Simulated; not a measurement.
# Molecular dynamics of Na$_{2}$CrO$_{4}$

Input:

```yaml
accuracy: low
crystal:
  lattice:
    - [5.675027, 0.0, 0.0]
    - [2.414494, 5.361249, 0.0]
    - [2.625218, 0.00654, 8.597686]
  atoms:
    - { symbol: Na, position: [0.59698, 0.720017, 0.145247] }
    - { symbol: Na, position: [0.771967, 0.246295, 0.437251] }
    - { symbol: Na, position: [0.228033, 0.753705, 0.562749] }
    - { symbol: Na, position: [0.40302, 0.279983, 0.854753] }
    - { symbol: Cr, position: [0.297142, 0.296029, 0.254198], spin: 1.5 }
    - { symbol: Cr, position: [0.702858, 0.703971, 0.745802], spin: 1.5 }
    - { symbol: O, position: [0.54141, 0.183603, 0.088945] }
    - { symbol: O, position: [0.997645, 0.463328, 0.215381] }
    - { symbol: O, position: [0.269427, 0.049007, 0.367975] }
    - { symbol: O, position: [0.383035, 0.476178, 0.347127] }
    - { symbol: O, position: [0.616965, 0.523822, 0.652873] }
    - { symbol: O, position: [0.730573, 0.950993, 0.632025] }
    - { symbol: O, position: [0.002355, 0.536672, 0.784619] }
    - { symbol: O, position: [0.45859, 0.816397, 0.911055] }
magnetization:
  spin_polarized: true
basis:
  ecutwfc: 420.0
kpoints:
  mp_grid: { grid: [2, 2, 1] }
hamiltonian:
  xc: lda
scf:
  occupations: { method: fermi_dirac, width: 0.05 }
  lower_state_search: "off"
md:
  timestep: 1
  n_steps: 110
  ensemble: nvt_nose_hoover
  temperature: 1500.0
  initial_velocities: maxwell_boltzmann
  seed: 393410
  nose_hoover: { tau: 50.0, chain_length: 1 }
```

Run as:

```bash
$ dft run input.yaml --threads 1 --pin off --max-ram 3072MiB --backend cpu --events-out ev --progress --plain --runs-dir out
```

It starts from an unrelaxed structure (largest force component 1.99 eV/Å).

Output, in part (step lines):

```
md step     0: t =     0.00 fs  T =  1500.0 K  F+E_penalty+E_count = -16959.54367523 eV  E_kin = 2.520570 eV  conserved = -16957.02310525 eV  (23 SCF iters)
md step     1: t =     1.00 fs  T =  1501.4 K  F+E_penalty+E_count = -16959.54602763 eV  E_kin = 2.522906 eV  conserved = -16957.02312184 eV  (12 SCF iters)
md step     2: t =     2.00 fs  T =  1503.2 K  F+E_penalty+E_count = -16959.54921443 eV  E_kin = 2.525976 eV  conserved = -16957.02323552 eV  (12 SCF iters)
md step     3: t =     3.00 fs  T =  1504.5 K  F+E_penalty+E_count = -16959.55151033 eV  E_kin = 2.528075 eV  conserved = -16957.02342700 eV  (12 SCF iters)
md step     4: t =     4.00 fs  T =  1503.4 K  F+E_penalty+E_count = -16959.55002442 eV  E_kin = 2.526336 eV  conserved = -16957.02366792 eV  (14 SCF iters)
md step     5: t =     5.00 fs  T =  1498.0 K  F+E_penalty+E_count = -16959.54114634 eV  E_kin = 2.517186 eV  conserved = -16957.02392311 eV  (11 SCF iters)
md step     6: t =     6.00 fs  T =  1485.9 K  F+E_penalty+E_count = -16959.52113105 eV  E_kin = 2.496934 eV  conserved = -16957.02414803 eV  (11 SCF iters)
md step     7: t =     7.00 fs  T =  1465.4 K  F+E_penalty+E_count = -16959.48675204 eV  E_kin = 2.462411 eV  conserved = -16957.02430009 eV  (11 SCF iters)
[... lines left out ...]
md step   110: t =   110.00 fs  T =  1408.6 K  F+E_penalty+E_count = -16957.01817332 eV  E_kin = 2.367032 eV  conserved = -16957.01965263 eV  (11 SCF iters)
```

The steps, from the saved trajectory:

| time (fs) | T (K) | potential energy less start (eV) | conserved less start (meV/atom) |
| --- | --- | --- | --- |
| 0.0 | 1500 | 0.000 | 0.00 |
| 3.0 | 1504 | -0.008 | -0.02 |
| 6.0 | 1486 | 0.023 | -0.07 |
| 9.0 | 1395 | 0.175 | -0.08 |
| 12.0 | 1229 | 0.456 | -0.03 |
| 15.0 | 1057 | 0.750 | 0.03 |
| 18.0 | 946 | 0.944 | 0.03 |
| 21.0 | 903 | 1.026 | 0.01 |
| 24.0 | 920 | 1.012 | 0.02 |
| 27.0 | 990 | 0.912 | -0.02 |
| 30.0 | 1061 | 0.818 | -0.08 |
| 33.0 | 1070 | 0.834 | -0.05 |
| 36.0 | 1032 | 0.931 | 0.02 |
| 39.0 | 1014 | 1.000 | 0.05 |
| 42.0 | 1037 | 0.999 | 0.00 |
| 45.0 | 1053 | 1.018 | -0.05 |
| 48.0 | 1007 | 1.144 | -0.02 |
| 51.0 | 934 | 1.317 | 0.06 |
| 54.0 | 904 | 1.417 | 0.04 |
| 57.0 | 902 | 1.475 | 0.00 |
| 60.0 | 887 | 1.559 | 0.04 |
| 63.0 | 893 | 1.611 | 0.09 |
| 66.0 | 962 | 1.564 | 0.09 |
| 69.0 | 1087 | 1.434 | 0.08 |
| 72.0 | 1245 | 1.266 | 0.08 |
| 75.0 | 1423 | 1.079 | 0.08 |
| 78.0 | 1604 | 0.903 | 0.06 |
| 81.0 | 1755 | 0.790 | 0.06 |
| 84.0 | 1872 | 0.745 | 0.11 |
| 87.0 | 1985 | 0.706 | 0.08 |
| 90.0 | 2049 | 0.749 | -0.05 |
| 93.0 | 1928 | 1.096 | -0.04 |
| 96.0 | 1631 | 1.718 | 0.18 |
| 99.0 | 1378 | 2.244 | 0.27 |
| 102.0 | 1273 | 2.510 | 0.20 |
| 105.0 | 1256 | 2.625 | 0.22 |
| 108.0 | 1316 | 2.615 | 0.25 |

The run went to its last step. The conserved energy stayed within 0.27 meV per atom of its start (net change 0.25 meV per atom), so the integration is sound. A run of 0.11 ps of so small a system gives no equilibrium averages. No Hubbard correction was used and the magnetic state wasn't searched. Limits of this set-up: coarse k mesh, low accuracy level.

Mean squared displacements from the first frame to the last, about the centre of mass: Na 0.39 Å², Cr 0.09 Å², O 0.39 Å².

Last frame:

```xyz
14
Lattice="5.6750 0.0000 0.0000 2.4145 5.3612 0.0000 2.6252 0.0065 8.5977" Properties=species:S:1:pos:R:3
Na 5.665 3.642 1.196
Na 6.461 1.966 3.895
Na 3.907 3.964 4.877
Na 5.849 1.745 7.331
Cr 3.323 1.665 2.313
Cr 7.471 3.564 6.258
O 3.600 0.837 0.799
O 7.542 2.496 2.244
O 2.570 0.622 3.409
O 4.507 2.651 2.826
O 5.873 3.235 5.779
O 7.675 5.043 5.422
O 2.764 2.191 5.927
O 7.420 4.013 7.924
```

Run time: 27 min on 1 thread of Arm Neoverse N1, with other jobs on the host, peak memory 0.6 GiB.
